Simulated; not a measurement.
# Te2Au (001): surface energy and levels, part 2 of 4

Aim: for Te2Au, find the bulk's equilibrium cell, then cut the (001) surface, relax it and get its surface energy and levels.

DFT PBEsol, scalar-relativistic, plane waves, PAW.

## Step 3: The relaxation

The input, input.yaml:

```yaml
crystal:
  lattice:
    - [3.5945, -2.2035, 0.0]
    - [3.5945, 2.2035, 0.0]
    - [-0.00354, 0.0, 5.069]
  atoms:
    - { symbol: Te, position: [0.6884, 0.6884, 0.7122] }
    - { symbol: Te, position: [0.3116, 0.3116, 0.2878] }
    - { symbol: Au, position: [0.0, 0.0, 0.0] }
basis:
  ecutwfc: 420
kpoints:
  mp_grid: { grid: [12, 12, 8] }
hamiltonian:
  xc: pbesol
scf:
  occupations: { method: gaussian, width: 0.1 }
output:
  forces: true
  stress: true
  eigenvalues: true
relax:
  adjacent_minimum: "off"
  f_tol: 0.005
  max_steps: 80
  cell: { stress_tol: 0.05 }
```

On the command line:

```bash
dft run input.yaml --threads 1 --pin off --max-ram 2560MiB --backend cpu --events-out ev --progress --plain --runs-dir out
```

Log:

```text
Warning: RAYON_NUM_THREADS=1 ignored (pool sized by the plan → 1); use --threads N
Engine: dft, x86_64-unknown-linux-gnu
Pseudopotentials: kind: paw
Pseudopotential: Te, paw, valence charge 16, recommended cutoff 420 eV (normal), Te.paw
Pseudopotential: Au, paw, valence charge 19, recommended cutoff 420 eV (normal), Au.paw
Functional definition: PBEsol
  exchange = pbesol_x
  correlation = pbesol_c
Crystal: 3 atoms, lattice volume = 80.298 Å³
Basis set: ecut = 420 eV, 1551 PW (Γ), exchange–correlation on 60×60×72 points (8 copies of the dense FFT grid, shifted against one another)
Bands: 31, of which v1, the nominal top of the filled ones, is band 26 counted from 1 (25 counted from 0)
Symmetry: 4 space group operations
Space group: C2/m (ITA 12), of the structure as read, at distance tolerance 4.3e-5 Å
k-points: 320 of 1152
Non-local potential: Te, projectors of the file, l = 0: 2, l = 1: 2, l = 2: 2, l = 3: 2
Non-local potential: Au, projectors of the file, l = 0: 3, l = 1: 2, l = 2: 2, l = 3: 1
PAW form: soft (Blöchl's): semilocal exchange-correlation on the pseudo side does not see the compensation charge
PAW frozen core: Te, regenerated for the run's functional, and the local potential with it (the file was generated under x = pbe(κ = 0.804, μ = 0.2195149727645171), c = pbe(β = 0.06672455060314922))
PAW frozen core: Au, regenerated for the run's functional, and the local potential with it (the file was generated under x = pbe(κ = 0.804, μ = 0.2195149727645171), c = pbe(β = 0.06672455060314922))
PAW one-centre angular grid: Te, 590 points (default); XC on 64 Gauss nodes
PAW one-centre angular grid: Au, 590 points (default); XC on 64 Gauss nodes
Initial density: superposition of atomic densities (neutral atoms: chi_scale 0, normalization atom), corrected by the library's trained network
Initial wavefunctions: pseudopotential atomic-orbital guess
Functional: x = pbesol(κ = 0.804, μ = 0.12345679012345678), c = pbesol(β = 0.046)
SCF iter   1: F=—  HF=-26810.336882 eV  |F-HF|=—  |Δ(HF+E_count)|=         —  Δρ=3.59e-3  dr2=1.07e-2  ethr=1.77e-3  ⟨swp⟩=6.7  Hψ=42906  notcnv=0
preconditioner: auto → LDOS  [metal: Δε(μ)=0.023 eV  Ē_g=9.239 eV  σ=0.100 eV  W_gap=0.13  n_scr=22 (ndim 8)  ℏωp=19.9 eV  f_vac=0.014  D(μ)=1.63/eV (n_scr^D=8)  β→1.0]
SCF iter   2: F=—  HF=-26810.334937 eV  |F-HF|=—  |Δ(HF+E_count)|=   1.95e-3  Δρ=2.13e-3  dr2=3.18e-3  ethr=2.09e-5  ⟨swp⟩=2.0  Hψ=20486  notcnv=0  defer=42
preconditioner: auto → Kerker (q_TF=auto, 2.530 Å⁻¹)  [metal: Δε(μ)=0.010 eV  Ē_g=9.268 eV  σ=0.100 eV  W_gap=0.06  n_scr=22 (ndim 8)  ℏωp=19.9 eV  f_vac=0.009  D(μ)=1.64/eV (n_scr^D=8)  β→0.5]
SCF iter   3: F=—  HF=-26810.333585 eV  |F-HF|=—  |Δ(HF+E_count)|=   1.35e-3  Δρ=4.88e-4  dr2=1.81e-4  ethr=6.24e-6  ⟨swp⟩=2.4  Hψ=17313  notcnv=0  defer=42
SCF iter   4: F=—  HF=-26810.333621 eV  |F-HF|=—  |Δ(HF+E_count)|=   3.67e-5  Δρ=1.41e-4  dr2=1.88e-5  ethr=3.54e-7  ⟨swp⟩=2.0  Hψ=12920  notcnv=0  defer=42
SCF iter   5: F=—  HF=-26810.333623 eV  |F-HF|=—  |Δ(HF+E_count)|=   1.18e-6  Δρ=4.94e-5  dr2=3.28e-6  ethr=3.68e-8  ⟨swp⟩=2.0  Hψ=12942  notcnv=0  defer=42
SCF iter   6: F=—  HF=-26810.333623 eV  |F-HF|=—  |Δ(HF+E_count)|=   3.78e-7  Δρ=1.56e-5  dr2=3.59e-7  ethr=6.43e-9  ⟨swp⟩=2.4  Hψ=13944  notcnv=0  defer=42
SCF iter   7: F=-26810.333623 eV  HF=-26810.333623 eV  |F-HF|=1.97e-8  |Δ(HF+E_count)|=   3.50e-8  Δρ=5.00e-6  dr2=4.70e-8  ethr=1.96e-10  ⟨swp⟩=8.8  Hψ=44767  notcnv=0
SCF 1 converged in 7 iterations: F = -26810.333623 eV  dr2 = 4.70e-8
relax step   1: F+E_penalty+E_count = -26810.33362300 eV  Δ(F+E_penalty+E_count) = +0.000e0 eV  max|allowed force component| = 1.083e-1 eV/Å  Δτ_max = 0.0000 Å  P = -2.308 GPa  Ω = 80.298 Å³  (7 SCF iters, dr2 threshold 1.00e-7 eV, accepted)
Crystal: 3 atoms, lattice volume = 74.240 Å³
Basis set: ecut = 420 eV, 1429 PW (Γ), exchange–correlation on 60×60×72 points (8 copies of the dense FFT grid, shifted against one another)
Initial density: handed on by an earlier stage of this run
Initial wavefunctions: those handed on with the density
iter 1 solved again at ethr=1.50e-4 eV; its pass at ethr=3.10e-3 eV (dr2=7.66e-2 eV) is discarded
SCF iter   1: F=—  HF=-26810.379620 eV  |F-HF|=—  |Δ(HF+E_count)|=         —  Δρ=7.12e-3  dr2=7.70e-2  ethr=1.50e-4  ⟨swp⟩=1.9  Hψ=51650  notcnv=0
preconditioner: auto → Kerker (q_TF=auto, 2.563 Å⁻¹)  [metal: Δε(μ)=0.004 eV  Ē_g=9.563 eV  σ=0.100 eV  W_gap=0.02  n_scr=22 (ndim 8)  ℏωp=20.7 eV  f_vac=0.002  D(μ)=1.66/eV (n_scr^D=8)]
SCF iter   2: F=—  HF=-26810.365130 eV  |F-HF|=—  |Δ(HF+E_count)|=   1.45e-2  Δρ=2.92e-3  dr2=1.15e-2  ethr=1.50e-4  ⟨swp⟩=2.0  Hψ=10827  notcnv=0
SCF iter   3: F=—  HF=-26810.362940 eV  |F-HF|=—  |Δ(HF+E_count)|=   2.19e-3  Δρ=1.18e-3  dr2=1.47e-3  ethr=2.26e-5  ⟨swp⟩=2.0  Hψ=11102  notcnv=0
SCF iter   4: F=—  HF=-26810.362633 eV  |F-HF|=—  |Δ(HF+E_count)|=   3.07e-4  Δρ=2.03e-4  dr2=5.81e-5  ethr=2.88e-6  ⟨swp⟩=2.0  Hψ=18091  notcnv=0
SCF iter   5: F=—  HF=-26810.362627 eV  |F-HF|=—  |Δ(HF+E_count)|=   6.40e-6  Δρ=6.28e-5  dr2=5.80e-6  ethr=1.14e-7  ⟨swp⟩=2.4  Hψ=14460  notcnv=0
SCF iter   6: F=—  HF=-26810.362626 eV  |F-HF|=—  |Δ(HF+E_count)|=   8.30e-7  Δρ=2.46e-5  dr2=5.51e-7  ethr=1.14e-8  ⟨swp⟩=2.0  Hψ=16802  notcnv=0
SCF iter   7: F=-26810.362626 eV  HF=-26810.362626 eV  |F-HF|=1.70e-8  |Δ(HF+E_count)|=   2.82e-8  Δρ=6.94e-6  dr2=6.22e-8  ethr=5.88e-10  ⟨swp⟩=7.0  Hψ=43422  notcnv=0
SCF 2 converged in 7 iterations: F = -26810.362626 eV  dr2 = 6.22e-8
relax step   2: F+E_penalty+E_count = -26810.36262595 eV  Δ(F+E_penalty+E_count) = -2.900e-2 eV  max|allowed force component| = 2.971e-1 eV/Å  Δτ_max = 0.0442 Å  P = +2.877 GPa  Ω = 74.240 Å³  energy of the carried Pulay correction = +1.360e-3 eV  (7 SCF iters, dr2 threshold 3.00e-7 eV, accepted)
Crystal: 3 atoms, lattice volume = 76.736 Å³
Basis set: ecut = 420 eV, 1475 PW (Γ), exchange–correlation on 60×60×72 points (8 copies of the dense FFT grid, shifted against one another)
iter 1 solved again at ethr=1.83e-5 eV; its pass at ethr=3.10e-3 eV (dr2=9.35e-3 eV) is discarded
SCF iter   1: F=—  HF=-26810.405326 eV  |F-HF|=—  |Δ(HF+E_count)|=         —  Δρ=2.52e-3  dr2=9.49e-3  ethr=1.83e-5  ⟨swp⟩=2.1  Hψ=52180  notcnv=0
preconditioner: auto → Kerker (q_TF=auto, 2.549 Å⁻¹)  [metal: Δε(μ)=0.015 eV  Ē_g=9.507 eV  σ=0.100 eV  W_gap=0.08  n_scr=22 (ndim 8)  ℏωp=20.3 eV  f_vac=0.008  D(μ)=1.40/eV (n_scr^D=8)]
SCF iter   2: F=—  HF=-26810.403616 eV  |F-HF|=—  |Δ(HF+E_count)|=   1.71e-3  Δρ=1.21e-3  dr2=1.87e-3  ethr=1.83e-5  ⟨swp⟩=1.3  Hψ=10113  notcnv=0
SCF iter   3: F=—  HF=-26810.403281 eV  |F-HF|=—  |Δ(HF+E_count)|=   3.35e-4  Δρ=4.18e-4  dr2=1.85e-4  ethr=3.67e-6  ⟨swp⟩=2.0  Hψ=11029  notcnv=0
SCF iter   4: F=—  HF=-26810.403250 eV  |F-HF|=—  |Δ(HF+E_count)|=   3.10e-5  Δρ=7.63e-5  dr2=7.73e-6  ethr=3.62e-7  ⟨swp⟩=2.0  Hψ=18091  notcnv=0
SCF iter   5: F=—  HF=-26810.403249 eV  |F-HF|=—  |Δ(HF+E_count)|=   7.49e-7  Δρ=2.10e-5  dr2=6.14e-7  ethr=1.52e-8  ⟨swp⟩=2.0  Hψ=11580  notcnv=0
SCF iter   6: F=-26810.403249 eV  HF=-26810.403249 eV  |F-HF|=2.00e-8  |Δ(HF+E_count)|=   2.55e-9  Δρ=8.19e-6  dr2=6.41e-8  ethr=5.88e-10  ⟨swp⟩=7.0  Hψ=44215  notcnv=0
SCF 3 converged in 6 iterations: F = -26810.403249 eV  dr2 = 6.41e-8
relax step   3: F+E_penalty+E_count = -26810.40324947 eV  Δ(F+E_penalty+E_count) = -4.062e-2 eV  max|allowed force component| = 1.596e-1 eV/Å  Δτ_max = 0.0365 Å  P = +0.042 GPa  Ω = 76.736 Å³  energy of the carried Pulay correction = +7.867e-4 eV  (6 SCF iters, dr2 threshold 3.00e-7 eV, accepted)
Crystal: 3 atoms, lattice volume = 76.701 Å³
Basis set: ecut = 420 eV, 1479 PW (Γ), exchange–correlation on 60×60×72 points (8 copies of the dense FFT grid, shifted against one another)
iter 1 solved again at ethr=2.23e-5 eV; its pass at ethr=3.10e-3 eV (dr2=1.14e-2 eV) is discarded
SCF iter   1: F=—  HF=-26810.411567 eV  |F-HF|=—  |Δ(HF+E_count)|=         —  Δρ=5.83e-3  dr2=1.15e-2  ethr=2.23e-5  ⟨swp⟩=2.0  Hψ=54645  notcnv=0
preconditioner: auto → Kerker (q_TF=auto, 2.549 Å⁻¹)  [metal: Δε(μ)=0.009 eV  Ē_g=9.421 eV  σ=0.100 eV  W_gap=0.05  n_scr=22 (ndim 8)  ℏωp=20.3 eV  f_vac=0.007  D(μ)=1.40/eV (n_scr^D=8)]
SCF iter   2: F=—  HF=-26810.410854 eV  |F-HF|=—  |Δ(HF+E_count)|=   7.13e-4  Δρ=3.35e-3  dr2=4.31e-3  ethr=2.23e-5  ⟨swp⟩=1.0  Hψ=9920  notcnv=0
SCF iter   3: F=—  HF=-26810.410577 eV  |F-HF|=—  |Δ(HF+E_count)|=   2.76e-4  Δρ=4.03e-4  dr2=1.37e-4  ethr=8.46e-6  ⟨swp⟩=1.2  Hψ=10948  notcnv=0
SCF iter   4: F=—  HF=-26810.410569 eV  |F-HF|=—  |Δ(HF+E_count)|=   7.84e-6  Δρ=1.04e-4  dr2=9.54e-6  ethr=2.68e-7  ⟨swp⟩=3.0  Hψ=19174  notcnv=0
SCF iter   5: F=—  HF=-26810.410566 eV  |F-HF|=—  |Δ(HF+E_count)|=   3.07e-6  Δρ=3.26e-5  dr2=9.72e-7  ethr=1.87e-8  ⟨swp⟩=2.0  Hψ=16747  notcnv=0
SCF iter   6: F=-26810.410566 eV  HF=-26810.410566 eV  |F-HF|=9.85e-8  |Δ(HF+E_count)|=   5.73e-8  Δρ=1.42e-5  dr2=2.24e-7  ethr=5.88e-10  ⟨swp⟩=7.0  Hψ=43413  notcnv=0
SCF 4 converged in 6 iterations: F = -26810.410566 eV  dr2 = 2.24e-7
relax step   4: F+E_penalty+E_count = -26810.41056616 eV  Δ(F+E_penalty+E_count) = -7.317e-3 eV  max|allowed force component| = 3.188e-1 eV/Å  Δτ_max = 0.1262 Å  P = -1.105 GPa  Ω = 76.701 Å³  energy of the carried Pulay correction = +7.947e-4 eV  (6 SCF iters, dr2 threshold 3.00e-7 eV, accepted)
Crystal: 3 atoms, lattice volume = 75.820 Å³
Basis set: ecut = 420 eV, 1455 PW (Γ), exchange–correlation on 60×60×72 points (8 copies of the dense FFT grid, shifted against one another)
iter 1 solved again at ethr=1.81e-5 eV; its pass at ethr=3.10e-3 eV (dr2=9.25e-3 eV) is discarded
SCF iter   1: F=—  HF=-26810.424069 eV  |F-HF|=—  |Δ(HF+E_count)|=         —  Δρ=3.02e-3  dr2=9.05e-3  ethr=1.81e-5  ⟨swp⟩=1.2  Hψ=50415  notcnv=0
preconditioner: auto → Kerker (q_TF=auto, 2.554 Å⁻¹)  [metal: Δε(μ)=0.007 eV  Ē_g=9.531 eV  σ=0.100 eV  W_gap=0.04  n_scr=22 (ndim 8)  ℏωp=20.5 eV  f_vac=0.006  D(μ)=1.44/eV (n_scr^D=8)]
SCF iter   2: F=—  HF=-26810.422337 eV  |F-HF|=—  |Δ(HF+E_count)|=   1.73e-3  Δρ=1.26e-3  dr2=1.14e-3  ethr=1.77e-5  ⟨swp⟩=2.0  Hψ=11075  notcnv=0
SCF iter   3: F=—  HF=-26810.422160 eV  |F-HF|=—  |Δ(HF+E_count)|=   1.77e-4  Δρ=4.74e-4  dr2=1.43e-4  ethr=2.24e-6  ⟨swp⟩=2.0  Hψ=11886  notcnv=0
SCF iter   4: F=—  HF=-26810.422148 eV  |F-HF|=—  |Δ(HF+E_count)|=   1.21e-5  Δρ=7.38e-5  dr2=7.18e-6  ethr=2.80e-7  ⟨swp⟩=2.1  Hψ=17914  notcnv=0
SCF iter   5: F=—  HF=-26810.422147 eV  |F-HF|=—  |Δ(HF+E_count)|=   8.74e-7  Δρ=2.23e-5  dr2=7.79e-7  ethr=1.41e-8  ⟨swp⟩=2.4  Hψ=12962  notcnv=0
SCF iter   6: F=-26810.422147 eV  HF=-26810.422147 eV  |F-HF|=5.08e-8  |Δ(HF+E_count)|=   8.15e-8  Δρ=8.55e-6  dr2=1.03e-7  ethr=5.88e-10  ⟨swp⟩=7.0  Hψ=44240  notcnv=0
SCF 5 converged in 6 iterations: F = -26810.422147 eV  dr2 = 1.03e-7
relax step   5: F+E_penalty+E_count = -26810.42214730 eV  Δ(F+E_penalty+E_count) = -1.158e-2 eV  max|allowed force component| = 5.199e-2 eV/Å  Δτ_max = 0.0446 Å  P = +0.359 GPa  Ω = 75.820 Å³  energy of the carried Pulay correction = +9.947e-4 eV  (6 SCF iters, dr2 threshold 3.00e-7 eV, accepted)
Crystal: 3 atoms, lattice volume = 76.035 Å³
iter 1 solved again at ethr=1.43e-6 eV; its pass at ethr=3.10e-3 eV (dr2=7.31e-4 eV) is discarded
SCF iter   1: F=—  HF=-26810.423436 eV  |F-HF|=—  |Δ(HF+E_count)|=         —  Δρ=1.31e-3  dr2=7.27e-4  ethr=1.43e-6  ⟨swp⟩=3.0  Hψ=53133  notcnv=0
preconditioner: auto → Kerker (q_TF=auto, 2.553 Å⁻¹)  [metal: Δε(μ)=0.007 eV  Ē_g=9.529 eV  σ=0.100 eV  W_gap=0.04  n_scr=22 (ndim 8)  ℏωp=20.4 eV  f_vac=0.007  D(μ)=1.41/eV (n_scr^D=8)]
SCF iter   2: F=—  HF=-26810.423354 eV  |F-HF|=—  |Δ(HF+E_count)|=   8.26e-5  Δρ=7.24e-4  dr2=2.04e-4  ethr=1.43e-6  ⟨swp⟩=1.0  Hψ=9920  notcnv=0
SCF iter   3: F=—  HF=-26810.423334 eV  |F-HF|=—  |Δ(HF+E_count)|=   1.97e-5  Δρ=1.30e-4  dr2=1.17e-5  ethr=3.99e-7  ⟨swp⟩=1.1  Hψ=10276  notcnv=0
SCF iter   4: F=—  HF=-26810.423334 eV  |F-HF|=—  |Δ(HF+E_count)|=   1.56e-7  Δρ=3.53e-5  dr2=1.07e-6  ethr=2.29e-8  ⟨swp⟩=2.0  Hψ=12743  notcnv=0
SCF iter   5: F=-26810.423334 eV  HF=-26810.423334 eV  |F-HF|=5.90e-8  |Δ(HF+E_count)|=   1.91e-7  Δρ=9.84e-6  dr2=8.64e-8  ethr=5.88e-10  ⟨swp⟩=6.7  Hψ=43384  notcnv=0
SCF 6 converged in 5 iterations: F = -26810.423334 eV  dr2 = 8.64e-8
relax step   6: F+E_penalty+E_count = -26810.42333407 eV  Δ(F+E_penalty+E_count) = -1.187e-3 eV  max|allowed force component| = 2.192e-4 eV/Å  Δτ_max = 0.0220 Å  P = -0.007 GPa  Ω = 76.035 Å³  energy of the carried Pulay correction = +9.457e-4 eV  (5 SCF iters, dr2 threshold 3.00e-7 eV, accepted)
Crystal: 3 atoms, lattice volume = 76.013 Å³
iter 1 solved again at ethr=5.67e-8 eV; its pass at ethr=3.10e-3 eV (dr2=2.89e-5 eV) is discarded
SCF iter   1: F=—  HF=-26810.423380 eV  |F-HF|=—  |Δ(HF+E_count)|=         —  Δρ=1.34e-4  dr2=7.64e-6  ethr=5.67e-8  ⟨swp⟩=3.0  Hψ=52011  notcnv=0
preconditioner: auto → Kerker (q_TF=auto, 2.553 Å⁻¹)  [metal: Δε(μ)=0.013 eV  Ē_g=9.527 eV  σ=0.100 eV  W_gap=0.07  n_scr=22 (ndim 8)  ℏωp=20.4 eV  f_vac=0.007  D(μ)=1.41/eV (n_scr^D=8)]
SCF iter   2: F=—  HF=-26810.423381 eV  |F-HF|=—  |Δ(HF+E_count)|=   4.69e-7  Δρ=7.97e-5  dr2=2.90e-6  ethr=1.50e-8  ⟨swp⟩=1.0  Hψ=9920  notcnv=0
SCF iter   3: F=—  HF=-26810.423380 eV  |F-HF|=—  |Δ(HF+E_count)|=   2.60e-7  Δρ=9.90e-6  dr2=9.02e-8  ethr=5.68e-9  ⟨swp⟩=2.3  Hψ=17770  notcnv=0
SCF iter   4: F=—  HF=-26810.423380 eV  |F-HF|=—  |Δ(HF+E_count)|=   6.29e-9  Δρ=3.69e-6  dr2=1.46e-8  ethr=2.27e-11  ⟨swp⟩=6.2  Hψ=41377  notcnv=0
SCF iter   5: F=-26810.423380 eV  HF=-26810.423380 eV  |F-HF|=6.58e-10  |Δ(HF+E_count)|=   1.73e-9  Δρ=9.76e-7  dr2=1.41e-9  ethr=2.27e-11  ⟨swp⟩=4.5  Hψ=31502  notcnv=0
SCF 7 converged in 5 iterations: F = -26810.423380 eV  dr2 = 1.41e-9
relax step   7: F+E_penalty+E_count = -26810.42338029 eV  Δ(F+E_penalty+E_count) = -4.622e-5 eV  max|allowed force component| = 6.160e-4 eV/Å  Δτ_max = 0.0023 Å  P = +0.012 GPa  Ω = 76.013 Å³  energy of the carried Pulay correction = +9.508e-4 eV  (5 SCF iters, dr2 threshold 1.16e-8 eV, accepted)
Initial wavefunctions: pseudopotential atomic-orbital guess (no wavefunctions were taken with the density)
iter 1 solved again at ethr=7.15e-8 eV; its pass at ethr=3.10e-3 eV (dr2=3.65e-5 eV) is discarded
SCF iter   1: F=—  HF=-26810.422415 eV  |F-HF|=—  |Δ(HF+E_count)|=         —  Δρ=1.08e-4  dr2=1.15e-6  ethr=7.15e-8  ⟨swp⟩=4.0  Hψ=67988  notcnv=0
preconditioner: auto → Kerker (q_TF=auto, 2.553 Å⁻¹)  [metal: Δε(μ)=0.013 eV  Ē_g=9.527 eV  σ=0.100 eV  W_gap=0.07  n_scr=22 (ndim 8)  ℏωp=20.4 eV  f_vac=0.006  D(μ)=1.41/eV (n_scr^D=8)]
SCF iter   2: F=—  HF=-26810.422420 eV  |F-HF|=—  |Δ(HF+E_count)|=   5.15e-6  Δρ=5.57e-5  dr2=2.91e-7  ethr=2.25e-9  ⟨swp⟩=2.6  Hψ=18850  notcnv=0
SCF iter   3: F=—  HF=-26810.422421 eV  |F-HF|=—  |Δ(HF+E_count)|=   1.33e-6  Δρ=7.92e-6  dr2=9.62e-9  ethr=5.70e-10  ⟨swp⟩=2.0  Hψ=16823  notcnv=0
SCF iter   4: F=—  HF=-26810.422421 eV  |F-HF|=—  |Δ(HF+E_count)|=   2.04e-8  Δρ=8.48e-7  dr2=6.18e-10  ethr=1.89e-11  ⟨swp⟩=2.0  Hψ=18086  notcnv=0
SCF iter   5: F=—  HF=-26810.422421 eV  |F-HF|=—  |Δ(HF+E_count)|=  1.67e-10  Δρ=2.74e-7  dr2=1.06e-10  ethr=1.21e-12  ⟨swp⟩=2.5  Hψ=14783  notcnv=0
SCF iter   6: F=-26810.422421 eV  HF=-26810.422421 eV  |F-HF|=1.46e-11  |Δ(HF+E_count)|=  1.82e-11  Δρ=1.13e-7  dr2=2.59e-11  ethr=1.00e-12  ⟨swp⟩=7.0  Hψ=48616  notcnv=0
SCF 8 converged in 6 iterations: F = -26810.422421 eV  dr2 = 2.59e-11
relax step   8: F+E_penalty+E_count = -26810.42242141 eV  Δ(F+E_penalty+E_count) = +9.589e-4 eV  max|allowed force component| = 8.984e-4 eV/Å  Δτ_max = 0.0000 Å  P = +0.013 GPa  Ω = 76.013 Å³  stress off target by 3.44e-2 GPa  SCF on the basis re-selected at this cell (its energy is not comparable with the rows above)  (6 SCF iters)
basis re-selected at this cell: Δ(F+E_penalty+E_count) = +9.589e-4 eV, ΔP = +0.001 GPa vs the last step (what re-selecting the basis moved, of the pressure what is left beyond the Pulay correction that the steps carried, after the strain that the cell walked since its last selection, with what the two solves' SCF thresholds leave and, on support functions, any second-order correction that the steps lacked; it is no measure of the basis error at this ecutwfc). This SCF's stress stands 3.44e-2 GPa from its target on what of the cell is left free (relax.cell.stress_tol is 5.00e-2 GPa) and its largest allowed force component is 8.98e-4 eV/Å (relax.f_tol is 5.00e-3 eV/Å): within both
SCF converged after 6 iterations
Free energy (F): -26810.422421 eV
Harris-Foulkes:  -26810.422421 eV  (|F-HF|=1.46e-11)
Internal energy: -26810.415384 eV  (E = F + TS)
E sigma→0 (E₀):  -26810.418903 eV
Entropy (-TS):   -0.007038 eV (-2.346 meV/atom)
Fermi energy:    12.924713 eV
--- Per-component energies (eV) ---
  E_band       = -767.500956
  E_kinetic    = 966.894453
  E_local      = -4520.949006  (includes V_loc(G=0)·N_el)
  E_nonlocal   = -539.817811
  E_hartree    = 2466.905608
  E_xc         = -474.462273
  E_vxc        = -484.450044  (∫ρ·V_xc dr)
  E_paw        = -18734.302920  (= ΣΔE_a)
  E_vpaw       = -1122.990894  (= ΣTr[D̂ρ^β])
  E_aug_tail   = 0.000918  (compensation charges beyond the density's cutoff)
  E_ewald      = -5975.743464
  E_core_change = 1.059109  (= ΣΔE_core)
  E_smearing   = -0.007038  (= −TS)
  E_closure    = 0.000000  (closes the sum)
  Σ components = -26810.422421   (vs F -26810.422421, Δ=0.00e0)
--- Forces (eV/Å), atoms counted from 1 ---
  atom   1  Te     0.00083398    -0.00000000    -0.00089845
  atom   2  Te    -0.00083398     0.00000000     0.00089845
  atom   3  Au     0.00000000     0.00000000     0.00000000
  max |Σ_I F_I| component: 6.31e-30 eV/Å
--- Stress (GPa, compression-positive) ---
        0.033557      -0.000000      -0.005023
       -0.000000       0.000580       0.000000
       -0.005023       0.000000       0.005907
  P = ⅓ Tr σ = 0.0133 GPa (0.133 kbar)
--- Band table (eV; the first three rows and the last of 320) ---
  k-point 0: bands = ["-93.2593", "-44.6611", "-44.6591", "-44.6064", "-24.3678", "-24.3668", "-24.3585", "-24.3449", "-24.3421", "-24.3415", "-24.3305", "-24.3302", "-24.3225", "-24.3219", "-0.7606", "2.8099", "6.3815", "7.0741", "7.0777", "8.2834", "8.2856", "9.2177", "12.4850", "12.5084", "12.5784", "12.5936", "13.9684", "15.8959", "16.0802", "18.7932", "18.8086"]
  k-point 1: bands = ["-93.2593", "-44.6611", "-44.6591", "-44.6064", "-24.3674", "-24.3664", "-24.3585", "-24.3449", "-24.3428", "-24.3421", "-24.3301", "-24.3298", "-24.3226", "-24.3220", "-0.6816", "2.5253", "6.6856", "7.0886", "7.0925", "8.2781", "8.2802", "9.2775", "12.0617", "12.0651", "13.0788", "13.0829", "13.6568", "15.6169", "16.6799", "18.6350", "18.6478"]
  k-point 2: bands = ["-93.2593", "-44.6611", "-44.6591", "-44.6064", "-24.3665", "-24.3655", "-24.3585", "-24.3448", "-24.3443", "-24.3437", "-24.3293", "-24.3289", "-24.3228", "-24.3223", "-0.4487", "1.8982", "7.1239", "7.1285", "7.3179", "8.2663", "8.2684", "9.4980", "11.6796", "11.6796", "12.8308", "13.6358", "13.6410", "15.8510", "17.3181", "18.2521", "18.2576"]
  k-point 319: bands = ["-93.2592", "-44.6614", "-44.6603", "-44.6063", "-24.3646", "-24.3592", "-24.3515", "-24.3491", "-24.3397", "-24.3382", "-24.3354", "-24.3327", "-24.3292", "-24.3213", "1.0236", "1.7735", "6.0700", "7.1503", "7.1870", "8.1155", "8.4778", "8.5249", "8.7462", "11.2021", "11.9925", "12.2306", "13.3378", "16.9734", "17.6004", "19.5680", "21.3533"]
--- Relaxed structure (7 steps of the walk, 7 accepted, 1 SCFs on fresh bases) ---
  F+E_penalty+E_count = -26810.42242141 eV   max|allowed force component| = 8.984e-4 eV/Å   (the final SCF, on the basis selected at the relaxed cell)
  cell:  # Å, volume = 76.0131 Å³
    - [3.5975077898094834, -2.078226127735096, 0.0016413639378184144]
    - [3.5975077898094834, 2.078226127735096, 0.0016413639378184118]
    - [-0.0012282942760116944, -3.222284597632101e-18, 5.0835118797131775]
  atoms:
    - { symbol: Te, position: [0.6663189140961377, 0.6663189140961377, 0.7109053901385407] }
    - { symbol: Te, position: [0.3336810859038621, 0.3336810859038621, 0.28909460986145946] }
    - { symbol: Au, position: [-3.221860078745228e-19, -3.221860078745228e-19, -9.12592083107415e-19] }
```

Run time: 88 s. Hardware: 1 thread of AMD EPYC 9R45 (Zen 5), shared host; peak memory 0.87 GiB.

The steps of the relaxation:

| step | energy from step 1 (eV/cell) | largest force component (eV/Å) | pressure (GPa) | volume (Å³) |
| --- | --- | --- | --- | --- |
| 1 | 0.0000 | 0.1083 | -2.31 | 80.30 |
| 2 | -0.0290 | 0.2971 | 2.88 | 74.24 |
| 3 | -0.0696 | 0.1596 | 0.04 | 76.74 |
| 4 | -0.0769 | 0.3188 | -1.11 | 76.70 |
| 5 | -0.0885 | 0.0520 | 0.36 | 75.82 |
| 6 | -0.0897 | 0.0002 | -0.01 | 76.04 |
| 7 | -0.0898 | 0.0006 | 0.01 | 76.01 |
| 8 | -0.0888 | 0.0009 | 0.01 | 76.01 |

Step 1 is the start. Step 8 repeats the geometry before it on a plane-wave basis chosen anew for that cell, so its energy need not be comparable with the rows above.

Lengths and angles in the start's conventional setting:

|  | before | after | change |
| --- | --- | --- | --- |
| a (Å) | 7.189 | 7.195 | +0.1 % |
| b (Å) | 4.407 | 4.156 | -5.7 % |
| c (Å) | 5.069 | 5.084 | +0.3 % |
| β (°) | 90.04 | 89.99 | -0.1 % |
| volume (Å³/atom) | 26.77 | 25.34 | -5.3 % |
| shortest distance (Å) | 2.672 | 2.812 | +5.2 % |
| space group (0.01 Å) | C2/m | P-3m1 | changed |

Forces and stress were held to the start's 4 operations: a distortion of lower symmetry was not tested.

(Continued in part 3 of 4.)
